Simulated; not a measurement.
# CH4BClFGa: inputs that go wrong

Aim: try 3 inputs for CH4BClFGa as typed, read how each ends, and find what has to change.

The runs use an electronic-structure code, Gaussian basis; the settings change from run to run.

## 1. The geometry

The geometry comes from an earlier relaxation with PBE0-D4 in a triple-zeta def2 set; it is a stationary point, not always the lowest conformer.

SMILES `FC[B](Cl)[GaH2]`, 9 atoms, charge 0, spin multiplicity 1.

Atoms are counted from 1 here; the program's logs count them from 0.

Bond lengths: F1–C2 1.396 Å, C2–B3 1.562 Å, C2–H6 1.098 Å, C2–H7 1.098 Å, B3–Cl4 1.753 Å, B3–Ga5 2.090 Å, Ga5–H8 1.572 Å, Ga5–H9 1.572 Å. Angles: F1–C2–B3 111.3°, F1–C2–H6 108.0°, F1–C2–H7 108.0°, B3–C2–H6 111.2°, B3–C2–H7 111.2°, H6–C2–H7 106.8°, C2–B3–Cl4 116.5°, C2–B3–Ga5 119.9°, Cl4–B3–Ga5 123.6°, B3–Ga5–H8 121.2°, B3–Ga5–H9 121.2°, H8–Ga5–H9 117.6°.

As a file:

```xyz
9
charge 0, multiplicity 1
F     1.4598    0.5362    1.0650
C     1.2455    0.5344   -0.3143
B    -0.1684   -0.0271   -0.6690
Cl   -0.5796   -0.0895   -2.3722
Ga   -1.4528   -0.6543    0.8559
H     2.0392   -0.0639   -0.7807
H     1.3676    1.5630   -0.6784
H    -1.4432   -2.1403    1.3681
H    -2.4681    0.3414    1.5256
```

## 2. Try 1

Input file in.yaml:

```yaml
crystal:
  periodic: [true, true, true]
  atoms:
    - {symbol: F, position_ang: [1.459767, 0.536171, 1.064998]}
    - {symbol: C, position_ang: [1.245451, 0.534416, -0.314298]}
    - {symbol: B, position_ang: [-0.168367, -0.027081, -0.669015]}
    - {symbol: Cl, position_ang: [-0.579614, -0.089483, -2.372210]}
    - {symbol: Ga, position_ang: [-1.452795, -0.654256, 0.855865]}
    - {symbol: H, position_ang: [2.039214, -0.063935, -0.780657]}
    - {symbol: H, position_ang: [1.367565, 1.563043, -0.678390]}
    - {symbol: H, position_ang: [-1.443172, -2.140272, 1.368086]}
    - {symbol: H, position_ang: [-2.468058, 0.341396, 1.525620]}
basis:
  gaussian: {orbitals: cc-pVTZ-DK}
hamiltonian: {xc: {name: wB97}}
accuracy: high
```

Command:

```sh
dft run in.yaml --threads 4 --pin off --events-out ev --progress --plain --max-ram 10444MiB
```

Standard output:

```text
Error: YAML parse error: error: line 2 column 3: crystal: missing field `lattice` (a structure is typed as `lattice` and `atoms`, a molecule's as `atoms` in Å alone, or read from a run's directory, `checkpoint`)
 --> <input>:2:3
  |
1 | crystal:
2 |   periodic: [true, true, true]
  |   ^ crystal: missing field `lattice` (a structure is typed as `lattice` and `atoms`, a molecule's as `atoms` in Å alone, or read from a run's directory, `checkpoint`)
3 |   atoms:
4 |     - {symbol: F, position_ang: [1.459767, 0.536171, 1.064998]}
  |
```

Run time: 0.05 s. Hardware: 4 threads of Intel Xeon at 2.50GHz, shared host.

**Diagnosis.** Refused before any calculation. The molecule is marked periodic without a cell. Fix: set periodic to false, or give a lattice.

## 3. Try 2

Input file in.yaml:

```yaml
crystal:
  periodic: [false, false, false]
  atoms:
    - {symbol: F, position_ang: [1.459767, 0.536171, 1.064998]}
    - {symbol: C, position_ang: [1.245451, 0.534416, -0.314298]}
    - {symbol: B, position_ang: [-0.168367, -0.027081, -0.669015]}
    - {symbol: Cl, position_ang: [-0.579614, -0.089483, -2.372210]}
    - {symbol: Ga, position_ang: [-1.452795, -0.654256, 0.855865]}
    - {symbol: H, position_ang: [2.039214, -0.063935, -0.780657]}
    - {symbol: H, position_ang: [1.367565, 1.563043, -0.678390]}
    - {symbol: H, position_ang: [-1.443172, -2.140272, 1.368086]}
    - {symbol: H, position_ang: [-2.468058, 0.341396, 1.525620]}
basis:
  gaussian: {orbitals: pcseg-2}
hamiltonian: {xc: {name: PBEsol}}
accuracy: high
smearing: {width: 0.1}
output: {forces: true}
```

Launched as before.

Standard output:

```text
Error: YAML parse error: error: line 17 column 1: unknown field `smearing`, expected one of crystal, accuracy, basis, kpoints, hamiltonian, magnetization, projection, total_charge, correlation, batch, efield, external_charges, scf, relax, neb, saddle, md, ramp, phonons, dielectric, real_time, elastic, magnetic_configurations, gw, evaluate, workflow, output, checkpoint, execution
  --> <input>:17:1
   |
15 | hamiltonian: {xc: {name: PBEsol}}
16 | accuracy: high
17 | smearing: {width: 0.1}
   | ^ unknown field `smearing`, expected one of crystal, accuracy, basis, kpoints, hamiltonian, magnetization, projection, total_charge, correlation, batch, efield, external_charges, scf, relax, neb, saddle, md, ramp, phonons, dielectric, real_time, elastic, magnetic_configurations, gw, evaluate, workflow, output, checkpoint, execution
18 | output: {forces: true}
   |
```

Run time: 0.05 s. Hardware: 4 threads of Intel Xeon at 2.50GHz, shared host.

What is wrong: The program refused the input. The input holds a key that doesn't belong there. Cure: remove the key, or spell it as the input reference has it.

## 4. Try 3

Input file in.yaml:

```yaml
crystal:
  periodic: [false, false, false]
  atoms:
    - {symbol: F, position_ang: [1.075677, 0.398094, 0.605100]}
    - {symbol: C, position_ang: [0.613097, 0.182713, -0.072840]}
    - {symbol: B, position_ang: [-0.071941, 0.087175, -0.583683]}
    - {symbol: Cl, position_ang: [-0.539408, 0.078724, -1.371789]}
    - {symbol: Ga, position_ang: [-0.834476, -0.320571, 0.615904]}
    - {symbol: H, position_ang: [1.143760, -0.079712, -0.461038]}
    - {symbol: H, position_ang: [1.008112, 1.035195, -0.480681]}
    - {symbol: H, position_ang: [-0.808108, -1.466645, 0.728959]}
    - {symbol: H, position_ang: [-1.883069, 0.217072, 0.990663]}
basis:
  gaussian: {orbitals: def2-TZVP}
total_charge: 1
magnetization: {spin_polarized: true, initial_magnetization: 1}
hamiltonian: {xc: {name: BHLYP}}
output: {forces: true}
```

Same command.

Standard output, cut to the lines that bear on the results:

```text
Functional definition: BHLYP
  name "BHLYP"
  cite "Becke, J. Chem. Phys. 98, 1372 (1993) doi:10.1063/1.464304"
  cite "Becke, Phys. Rev. A 38, 3098 (1988) doi:10.1103/PhysRevA.38.3098"
  cite "Lee, Yang & Parr, Phys. Rev. B 37, 785 (1988) doi:10.1103/PhysRevB.37.785"
[...]
1523 factors; their error is unknown
[...]
mean field -69280.13165969 eV, -2545.9978787336 hartree, gradient 4.6e-5 eV, S^2 0.762155; 2 other end points of the search recorded, 0 dependent functions left out
[...]
reference -69280.13182587 eV, -2545.9978848407 hartree; 36, 35 occupied and 166, 167 virtual orbitals, 1523 factors
Total energy: -69280.13182587 eV, -2545.9978848407 hartree
Atom 0 at     1.075677     0.398094     0.605100 Å, force    69.747420    29.778043   118.529983 eV/Å
Atom 1 at     0.613097     0.182713    -0.072840 Å, force     1.162713     0.635038   -10.063377 eV/Å
Atom 2 at    -0.071941     0.087175    -0.583683 Å, force    26.325135    -5.488089    85.880382 eV/Å
Atom 3 at    -0.539408     0.078724    -1.371789 Å, force  -107.663390    -2.845985  -177.457620 eV/Å
Atom 4 at    -0.834476    -0.320571     0.615904 Å, force   -13.720862    -0.314339    17.361685 eV/Å
Atom 5 at     1.143760    -0.079712    -0.461038 Å, force    28.833598   -21.005256   -29.922813 eV/Å
Atom 6 at     1.008112     1.035195    -0.480681 Å, force     2.063976     9.802985    -9.560107 eV/Å
Atom 7 at    -0.808108    -1.466645     0.728959 Å, force     0.824954   -15.981909     1.986909 eV/Å
Atom 8 at    -1.883069     0.217072     0.990663 Å, force    -7.573544     5.419513     3.244957 eV/Å
Dipole moment:     0.359915     0.027541    -0.072450 e Å
```

It took 16 s on 4 threads of Intel Xeon at 2.50GHz, shared host; peak memory 0.87 GiB.

What is wrong: It ended without an error, which proves nothing about the input. The geometry is squeezed well below its size. The shortest distance is 0.71 Å (C2–H6), against 1.10 Å in the relaxed molecule. It also asks for charge 1 and multiplicity 2, another species or state than the molecule above. Its coordinates are also moved off the relaxed structure. Its energy is no property of the relaxed molecule. Fix: use the relaxed coordinates, and set charge and spin to those of the species named.

## 5. How the tries ended

```tsv
try	level	ended	cause	time
1	wB97/cc-pVTZ-DK	refused	the molecule is marked periodic without a cell	0.05 s
2	PBEsol/pcseg-2	refused	the input holds a key that doesn't belong there	0.05 s
3	BHLYP/def2-TZVP	converged	the geometry is squeezed well below its size	16 s
```

In words: 2 refused, 1 converged. A refusal costs next to no computing time. The dangerous case is the input that converges on a wrong geometry, charge, spin, basis or grid: often only a look at the input shows it.
